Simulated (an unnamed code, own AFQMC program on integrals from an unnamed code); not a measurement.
# TiH₂O (singlet): quantum Monte Carlo beside coupled cluster, def2-SVP

How near does AFQMC come to the top of the ladder for TiH₂O (singlet)?


Plan: PBE (unrestricted); r2SCAN (unrestricted); PBE0 (unrestricted); B3LYP (unrestricted); B2PLYP (unrestricted); CCSD(T) on RHF; CCSDT(Q) on RHF; CCSD(T) on RHF; Phaseless AFQMC, CISD trial on RHF; UHF; CCSD(T) on UHF; Phaseless AFQMC, CISD trial on UHF; Phaseless AFQMC, single-determinant trial on UHF; Free-projection AFQMC, CISD trial on UHF.

3 further runs of the same task are left out: 3 that didn't finish.

## (1) The geometry

The geometry is a PBE0/def2-TZVP stationary point (not a proven minimum).

4 atoms, charge 0, spin multiplicity 1.

Atoms are counted from 1 here; the program's logs count them from 0.

Bond lengths: Ti1–O2 2.044 Å, O2–H3 0.981 Å, O2–H4 0.981 Å. Angles: Ti1–O2–H3 103.2°, Ti1–O2–H4 103.2°, H3–O2–H4 106.9°.

## (2) PBE (unrestricted)

The input, in.yaml:

```yaml
crystal:
  periodic: [false, false, false]
  atoms:
    - {symbol: Ti, position_ang: [0.016738, 0.000000, 0.565894]}
    - {symbol: O, position_ang: [-0.103234, 0.000000, -1.474968]}
    - {symbol: H, position_ang: [0.421905, 0.787859, -1.730774]}
    - {symbol: H, position_ang: [0.421904, -0.787859, -1.730774]}
basis:
  gaussian: {orbitals: def2-SVP}
magnetization: {spin_polarized: true, initial_magnetization: 0}
hamiltonian: {xc: {name: PBE}}
output: {orbitals: {seedname: orbitals}}
```

Command:

```bash
$ dft run in.yaml --threads 1 --pin off --events-out ev --progress --plain --max-ram 1843MiB
```

Log, shortened:

```text
Functional definition: PBE
  name "PBE"
  cite "Perdew, Burke & Ernzerhof, Phys. Rev. Lett. 77, 3865 (1996) doi:10.1103/PhysRevLett.77.3865"
  parent pbe
[...]
639 factors; their error is unknown
[...]
mean field -25178.37152534 eV, -925.2880870429 hartree, gradient 8.2e-6 eV, S^2 1.049708; 19 other end points of the search recorded, 0 dependent functions left out
reference -25178.37156801 eV, -925.2880886110 hartree; 16, 16 occupied and 39, 39 virtual orbitals, 639 factors
Total energy: -25178.37156801 eV, -925.2880886110 hartree
```

It took 2.1 min on 1 thread of Arm Neoverse V1, shared host.

From the report: ⟨S²⟩ of the determinant 1.050 (pure singlet: 0.00). The determinant is far from a pure spin state, so its energy mixes those of several spin states (harmless only where they are near-degenerate, as at dissociation).

## (3) r2SCAN (unrestricted)

in.yaml, as its differences from that of step 2:

```diff
@@ -10,3 +10,2 @@
 magnetization: {spin_polarized: true, initial_magnetization: 0}
-hamiltonian: {xc: {name: PBE}}
-output: {orbitals: {seedname: orbitals}}
+hamiltonian: {xc: {name: r2SCAN}}
```

The command is unchanged.

Log, shortened:

```text
Functional definition: r2SCAN
  name "r2SCAN"
  cite "Furness, Kaplan, Ning, Perdew & Sun, J. Phys. Chem. Lett. 11, 8208 (2020) doi:10.1021/acs.jpclett.0c02405"
  cite "Furness, Kaplan, Ning, Perdew & Sun, J. Phys. Chem. Lett. 11, 9248 (2020) doi:10.1021/acs.jpclett.0c03077"
  parent r2scan
[...]
639 factors; their error is unknown
[...]
mean field -25184.74515034 eV, -925.5223134416 hartree, gradient 8.7e-6 eV, S^2 1.172866; 10 other end points of the search recorded, 0 dependent functions left out
reference -25184.74519777 eV, -925.5223151845 hartree; 16, 16 occupied and 39, 39 virtual orbitals, 639 factors
Total energy: -25184.74519777 eV, -925.5223151845 hartree
```

Run time: 2.7 min. Hardware: 1 thread of Arm Neoverse V1, shared host.

From the report: ⟨S²⟩ of the determinant 1.173 (pure singlet: 0.00). The determinant is far from a pure spin state, so its energy mixes those of several spin states (harmless only where they are near-degenerate, as at dissociation).

## (4) PBE0 (unrestricted)

in.yaml, as its differences from that of step 3:

```diff
@@ -10,2 +10,3 @@
 magnetization: {spin_polarized: true, initial_magnetization: 0}
-hamiltonian: {xc: {name: r2SCAN}}
+hamiltonian: {xc: {name: PBE0}}
+output: {orbitals: {seedname: orbitals}}
```

Same command.

Log, shortened:

```text
Functional definition: PBE0
  name "PBE0"
  cite "Adamo & Barone, J. Chem. Phys. 110, 6158 (1999) doi:10.1063/1.478522"
  cite "Perdew, Burke & Ernzerhof, Phys. Rev. Lett. 77, 3865 (1996) doi:10.1103/PhysRevLett.77.3865"
  parent pbe
[...]
582 factors; integrals over basis functions are off by at most 8.5e-4 eV
[...]
mean field -25179.24673636 eV, -925.3202504548 hartree, gradient 3.4e-6 eV, S^2 1.019638; 8 other end points of the search recorded, 0 dependent functions left out
reference -25179.24676830 eV, -925.3202516284 hartree; 16, 16 occupied and 39, 39 virtual orbitals, 582 factors
Total energy: -25179.24676830 eV, -925.3202516284 hartree
```

Wall time 41 s (1 thread of Arm Neoverse V1, shared host).

From the report: ⟨S²⟩ of the determinant 1.020 (pure singlet: 0.00). The determinant is far from a pure spin state, so its energy mixes those of several spin states (harmless only where they are near-degenerate, as at dissociation).

## (5) B3LYP (unrestricted)

in.yaml, as its differences from that of step 4:

```diff
@@ -10,3 +10,2 @@
 magnetization: {spin_polarized: true, initial_magnetization: 0}
-hamiltonian: {xc: {name: PBE0}}
-output: {orbitals: {seedname: orbitals}}
+hamiltonian: {xc: {name: B3LYP}}
```

Launched as before.

Log, shortened:

```text
Functional definition: B3LYP
  name "B3LYP"
  cite "Stephens, Devlin, Chabalowski & Frisch, J. Phys. Chem. 98, 11623 (1994) doi:10.1021/j100096a001"
  cite "Becke, Phys. Rev. A 38, 3098 (1988) doi:10.1103/PhysRevA.38.3098"
  cite "Lee, Yang & Parr, Phys. Rev. B 37, 785 (1988) doi:10.1103/PhysRevB.37.785"
  cite "Vosko, Wilk & Nusair, Can. J. Phys. 58, 1200 (1980) doi:10.1139/p80-159"
[...]
582 factors; integrals over basis functions are off by at most 8.5e-4 eV
[...]
mean field -25187.56197114 eV, -925.6258296967 hartree, gradient 4.2e-6 eV, S^2 1.011545; 8 other end points of the search recorded, 0 dependent functions left out
reference -25187.56217349 eV, -925.6258371329 hartree; 16, 16 occupied and 39, 39 virtual orbitals, 582 factors
Total energy: -25187.56217349 eV, -925.6258371329 hartree
```

Run time: 66 s. Hardware: 1 thread of Arm Neoverse V1, shared host.

From the report: ⟨S²⟩ of the determinant 1.012 (pure singlet: 0.00). The determinant is far from a pure spin state, so its energy mixes those of several spin states (harmless only where they are near-degenerate, as at dissociation).

## (6) B2PLYP (unrestricted)

in.yaml, as its differences from that of step 5:

```diff
@@ -10,2 +10,3 @@
 magnetization: {spin_polarized: true, initial_magnetization: 0}
-hamiltonian: {xc: {name: B3LYP}}
+hamiltonian: {xc: {name: B2PLYP}}
+correlation: {electrons: outside_noble_gas}
```

Launched as before.

Log, shortened:

```text
Functional definition: B2PLYP
  name "B2PLYP"
  cite "Grimme, J. Chem. Phys. 124, 034108 (2006) doi:10.1063/1.2148954"
  cite "Becke, Phys. Rev. A 38, 3098 (1988) doi:10.1103/PhysRevA.38.3098"
  cite "Lee, Yang & Parr, Phys. Rev. B 37, 785 (1988) doi:10.1103/PhysRevB.37.785"
[...]
582 factors; integrals over basis functions are off by at most 8.5e-4 eV
[...]
mean field -25176.00622569 eV, -925.2011638843 hartree, gradient 2.7e-10 eV, S^2 1.004020; 9 other end points of the search recorded, 0 dependent functions left out
10 core orbitals not correlated: weight in the atoms' cores, before any rotation towards them, 0.997 or more for the frozen orbitals, at most 0.005 for the correlated occupied ones
reference -25176.00635098 eV, -925.2011684886 hartree; 6, 6 occupied and 39, 39 virtual orbitals, 582 factors
second order -8.29105239 eV of doubles, -0.00000000 eV of singles
Total energy: -25178.24493513 eV, -925.2834349386 hartree
```

Wall time 75 s (1 thread of Arm Neoverse V1, shared host).

From the report: ⟨S²⟩ of the determinant 1.004 (pure singlet: 0.00). The determinant is far from a pure spin state, so its energy mixes those of several spin states (harmless only where they are near-degenerate, as at dissociation).

## (7) CCSD(T) on RHF

in.yaml, as its differences from that of step 6:

```diff
@@ -9,4 +9,3 @@
   gaussian: {orbitals: def2-SVP}
-magnetization: {spin_polarized: true, initial_magnetization: 0}
-hamiltonian: {xc: {name: B2PLYP}}
-correlation: {electrons: outside_noble_gas}
+magnetization: {spin_polarized: false}
+correlation: {method: ccsd_t, electrons: outside_noble_gas, hamiltonian_folder: ham}
```

The command is unchanged.

Log, shortened:

```text
Functional definition: HF
  name "HF"
  cite "Fock, Z. Phys. 61, 126 (1930) doi:10.1007/BF01340294"
  parent pbe
[...]
582 factors; integrals over basis functions are off by at most 8.5e-4 eV
[...]
mean field -25147.93426187 eV, -924.1695382415 hartree, gradient 2.7e-6 eV, S^2 0.000000; 15 other end points of the search recorded, 0 dependent functions left out; unrestricted orbitals would lower it
[...]
determinant -25147.93426187 eV, -924.1695382415 hartree, with singles and doubles -25155.60995102 eV, -924.4516146153 hartree
determinant -25147.92876351 eV, -924.1693361808 hartree, with singles and doubles -25155.59834514 eV, -924.4511881070 hartree
determinant -25147.65471840 eV, -924.1592652085 hartree, with singles and doubles -25155.46865661 eV, -924.4464221413 hartree
[...]
determinant -25147.92876351 eV, -924.1693361808 hartree, with singles and doubles -25155.69623047 eV, -924.4547853263 hartree
determinant -25147.65471840 eV, -924.1592652085 hartree, with singles and doubles -25155.64985345 eV, -924.4530810024 hartree
determinant -25147.48097979 eV, -924.1528804324 hartree, with singles and doubles -25155.47882236 eV, -924.4467957257 hartree
unrestricted determinant -25149.28158838 eV, -924.2190515776 hartree, S^2 1.0174
10 core orbitals not correlated: weight in the atoms' cores, before any rotation towards them, 0.992 or more for the frozen orbitals, at most 0.007 for the correlated occupied ones
reference -25147.92876351 eV, -924.1693361808 hartree; 6, 6 occupied and 39, 39 virtual orbitals, 582 factors
second order -6.83126265 eV of doubles, -0.00000000 eV of singles
cycle   1  -7.76746482 eV  change    2.1e-6 eV  update   7.9e-6
[...]
cycle  12  -7.76749602 eV  change    1.3e-6 eV  update   2.5e-6
perturbative correction -0.25759685 eV, -0.0094665097 hartree
Total energy: -25155.95385639 eV, -924.4642529044 hartree
```

It took 32 s on 1 thread of Arm Neoverse V1, shared host.

From the report: correlation -8.0251 eV; T1 0.073; largest double amplitude 0.27.

This run also writes the integrals to the folder ham.

## (8) CCSDT(Q) on RHF

in.yaml, as its differences from that of step 7:

```diff
@@ -10,2 +10,2 @@
 magnetization: {spin_polarized: false}
-correlation: {method: ccsd_t, electrons: outside_noble_gas, hamiltonian_folder: ham}
+correlation: {method: ccsdt_q, electrons: outside_noble_gas}
```

Same command.

Log, shortened:

```text
Functional definition: HF
  name "HF"
  cite "Fock, Z. Phys. 61, 126 (1930) doi:10.1007/BF01340294"
  parent pbe
[...]
1063 factors; integrals over basis functions are off by at most 1.5e-7 eV
[...]
mean field -25147.93431636 eV, -924.1695402443 hartree, gradient 3.9e-6 eV, S^2 0.000000; 15 other end points of the search recorded, 0 dependent functions left out; unrestricted orbitals would lower it
[...]
determinant -25147.93431636 eV, -924.1695402443 hartree, with singles and doubles -25155.61006507 eV, -924.4516188063 hartree
determinant -25147.92882280 eV, -924.1693383595 hartree, with singles and doubles -25155.59846364 eV, -924.4511924618 hartree
determinant -25147.65477543 eV, -924.1592673043 hartree, with singles and doubles -25155.46876314 eV, -924.4464260564 hartree
determinant -25147.48103977 eV, -924.1528826367 hartree, with singles and doubles -25155.29464570 eV, -924.4400273584 hartree
[...]
determinant -25147.65477543 eV, -924.1592673043 hartree, with singles and doubles -25155.64996827 eV, -924.4530852220 hartree
determinant -25147.48103977 eV, -924.1528826367 hartree, with singles and doubles -25155.47894364 eV, -924.4468001827 hartree
unrestricted determinant -25149.28164971 eV, -924.2190538316 hartree, S^2 1.0174
10 core orbitals not correlated: weight in the atoms' cores, before any rotation towards them, 0.992 or more for the frozen orbitals, at most 0.007 for the correlated occupied ones
reference -25147.92882280 eV, -924.1693383595 hartree; 6, 6 occupied and 39, 39 virtual orbitals, 1063 factors
second order -6.83135264 eV of doubles, -0.00000000 eV of singles
cycle   1  -7.15482707 eV  change   -3.2e-1 eV  update   9.7e-2
[...]
cycle  60  -8.11792836 eV  change    6.1e-8 eV  update   6.3e-7
perturbative correction -0.06359325 eV, -0.0023370090 hartree
WARN: these amplitudes may be one of several solutions (largest doubles amplitude 0.52, level shift 0.00 eV)
Total energy: -25156.11034441 eV, -924.4700037332 hartree
```

Wall time 2.5 min (1 thread of Arm Neoverse V1, shared host); peak memory 0.42 GiB.

From the report: correlation -8.1815 eV; T1 0.129; largest double amplitude 0.52. The report flags that the cluster equations may have other roots.

## (9) CCSD(T) on RHF

in.yaml, as its differences from that of step 8:

```diff
@@ -8,4 +8,4 @@
 basis:
-  gaussian: {orbitals: def2-SVP}
+  gaussian: {orbitals: def2-TZVPP}
 magnetization: {spin_polarized: false}
-correlation: {method: ccsdt_q, electrons: outside_noble_gas}
+correlation: {method: ccsd_t, electrons: outside_noble_gas}
```

Launched as before.

Log, shortened:

```text
Functional definition: HF
  name "HF"
  cite "Fock, Z. Phys. 61, 126 (1930) doi:10.1007/BF01340294"
  parent pbe
[...]
798 factors; integrals over basis functions are off by at most 8.0e-4 eV
[...]
mean field -25153.62090882 eV, -924.3785186624 hartree, gradient 2.9e-6 eV, S^2 0.000000; 14 other end points of the search recorded, 0 dependent functions left out; unrestricted orbitals would lower it
[...]
determinant -25153.62090882 eV, -924.3785186624 hartree, with singles and doubles -25163.41900961 eV, -924.7385922252 hartree
determinant -25153.61762687 eV, -924.3783980532 hartree, with singles and doubles -25163.40900375 eV, -924.7382245167 hartree
determinant -25153.30745879 eV, -924.3669995863 hartree, with singles and doubles -25163.20898319 eV, -924.7308738966 hartree
[...]
determinant -25153.61762687 eV, -924.3783980532 hartree, with singles and doubles -25163.35697891 eV, -924.7363126389 hartree
determinant -25153.30745879 eV, -924.3669995863 hartree, with singles and doubles -25163.21310804 eV, -924.7310254820 hartree
determinant -25153.14794493 eV, -924.3611375600 hartree, with singles and doubles -25163.06621894 eV, -924.7256274073 hartree
[...]
unrestricted determinant -25154.99943251 eV, -924.4291784736 hartree, S^2 1.3399
10 core orbitals not correlated: weight in the atoms' cores, before any rotation towards them, 0.991 or more for the frozen orbitals, at most 0.008 for the correlated occupied ones
reference -25153.62090882 eV, -924.3785186624 hartree; 6, 6 occupied and 107, 107 virtual orbitals, 798 factors
second order -8.96472531 eV of doubles, -0.00000000 eV of singles
cycle   1  -9.74172696 eV  change    3.3e-7 eV  update   7.2e-6
[...]
cycle   8  -9.74172423 eV  change    1.7e-6 eV  update   4.7e-6
perturbative correction -0.42677639 eV, -0.0156837430 hartree
Total energy: -25163.78940944 eV, -924.7522041677 hartree
```

Run time: 3.6 min. Hardware: 1 thread of Arm Neoverse V1, shared host; peak memory 0.54 GiB.

From the report: correlation -10.1685 eV; T1 0.039; largest double amplitude 0.14.

## (10) Phaseless AFQMC, CISD trial on RHF

It reads the integrals that the CCSD(T) run on this determinant wrote.

Command:

```bash
$ afqmc ham --method phaseless --trial cisd --walkers 60 --populations 1 --least-time 40 --time-step 0.005 --steps-per-block 50 --equilibration-blocks 40 --max-blocks 300 --target-error 0.00042 --factor-cut 1e-05 --seed 1785 --release-times 0.24,0.6,1.2,2,3,4.2 --release-step 0.04 --release-every 4 --taylor-order 6
```

Log:

```text
orbitals 45  electrons 6 6  factors 387 of 582
reference energy -924.16933618 Eh
Error: the cluster equations did not converge
```

Hardware: 1 thread of Arm Neoverse V1, shared host.

No energy. The run doesn't count as converged.

## (11) UHF

in.yaml, as its differences from that of step 9:

```diff
@@ -8,4 +8,5 @@
 basis:
-  gaussian: {orbitals: def2-TZVPP}
-magnetization: {spin_polarized: false}
-correlation: {method: ccsd_t, electrons: outside_noble_gas}
+  gaussian: {orbitals: def2-SVP}
+magnetization: {spin_polarized: true, initial_magnetization: 0}
+hamiltonian: {xc: hf}
+output: {orbitals: {seedname: orbitals}}
```

Command:

```bash
$ dft run in.yaml --threads 1 --pin off --events-out ev --progress --plain --max-ram 1843MiB
```

Log, shortened:

```text
Functional definition: HF
  name "HF"
  cite "Fock, Z. Phys. 61, 126 (1930) doi:10.1007/BF01340294"
  parent pbe
[...]
582 factors; integrals over basis functions are off by at most 8.5e-4 eV
[...]
mean field -25149.28158854 eV, -924.2190515834 hartree, gradient 9.3e-6 eV, S^2 1.017416; 12 other end points of the search recorded, 0 dependent functions left out
reference -25149.28158854 eV, -924.2190515834 hartree; 16, 16 occupied and 39, 39 virtual orbitals, 582 factors
Total energy: -25149.28158854 eV, -924.2190515834 hartree
```

Wall time 15 s (1 thread of Arm Neoverse V1, shared host).

From the report: ⟨S²⟩ of the determinant 1.017 (pure singlet: 0.00). The determinant is far from a pure spin state, so its energy mixes those of several spin states (harmless only where they are near-degenerate, as at dissociation).

## (12) CCSD(T) on UHF

in.yaml, as its differences from that of step 11:

```diff
@@ -10,3 +10,2 @@
 magnetization: {spin_polarized: true, initial_magnetization: 0}
-hamiltonian: {xc: hf}
-output: {orbitals: {seedname: orbitals}}
+correlation: {method: ccsd_t, electrons: outside_noble_gas, hamiltonian_folder: ham}
```

The command is unchanged.

Log, shortened:

```text
Functional definition: HF
  name "HF"
  cite "Fock, Z. Phys. 61, 126 (1930) doi:10.1007/BF01340294"
  parent pbe
[...]
582 factors; integrals over basis functions are off by at most 8.5e-4 eV
[...]
mean field -25149.28158854 eV, -924.2190515834 hartree, gradient 2.7e-6 eV, S^2 1.017416; 50 other end points of the search recorded, 0 dependent functions left out
determinant -25149.28158854 eV, -924.2190515834 hartree, with singles and doubles -25156.65576342 eV, -924.4900475119 hartree
determinant -25149.27748581 eV, -924.2189008109 hartree, with singles and doubles -25156.65756884 eV, -924.4901138599 hartree
determinant -25149.25832778 eV, -924.2181967662 hartree, with singles and doubles -25156.63231753 eV, -924.4891858913 hartree
determinant -25149.18983367 eV, -924.2156796543 hartree, with singles and doubles -25156.58149928 eV, -924.4873183553 hartree
[...]
determinant -25147.92876350 eV, -924.1693361802 hartree, with singles and doubles -25155.59564199 eV, -924.4510887681 hartree
determinant -25147.65471840 eV, -924.1592652085 hartree, with singles and doubles -25155.46355515 eV, -924.4462346663 hartree
determinant -25147.48097978 eV, -924.1528804320 hartree, with singles and doubles -25155.28948284 eV, -924.4398376266 hartree
10 core orbitals not correlated: weight in the atoms' cores, before any rotation towards them, 0.995 or more for the frozen orbitals, at most 0.008 for the correlated occupied ones
reference -25149.28158854 eV, -924.2190515834 hartree; 6, 6 occupied and 39, 39 virtual orbitals, 582 factors
second order -6.65465714 eV of doubles, -0.00000000 eV of singles
cycle   1  -7.64116585 eV  change    8.9e-7 eV  update   8.5e-6
perturbative correction -0.25788707 eV, -0.0094771749 hartree
WARN: the results are in doubt because among natural orbitals full CI differs from the method by +1.480 eV
Total energy: -25157.18064146 eV, -924.5093364241 hartree
In doubt: among natural orbitals full CI differs from the method by +1.480 eV
```

Run time: 2.4 min. Hardware: 1 thread of Arm Neoverse V1, shared host.

From the report: ⟨S²⟩ of the determinant 1.017 (pure singlet: 0.00); correlation -7.8991 eV; T1 0.027; largest double amplitude 0.42. The determinant is far from a pure spin state, so its energy mixes those of several spin states (harmless only where they are near-degenerate, as at dissociation). Mind the lines of doubt at the end of the log.

This run also writes the integrals to the folder ham.

(Part 1 of 2 ends here.)
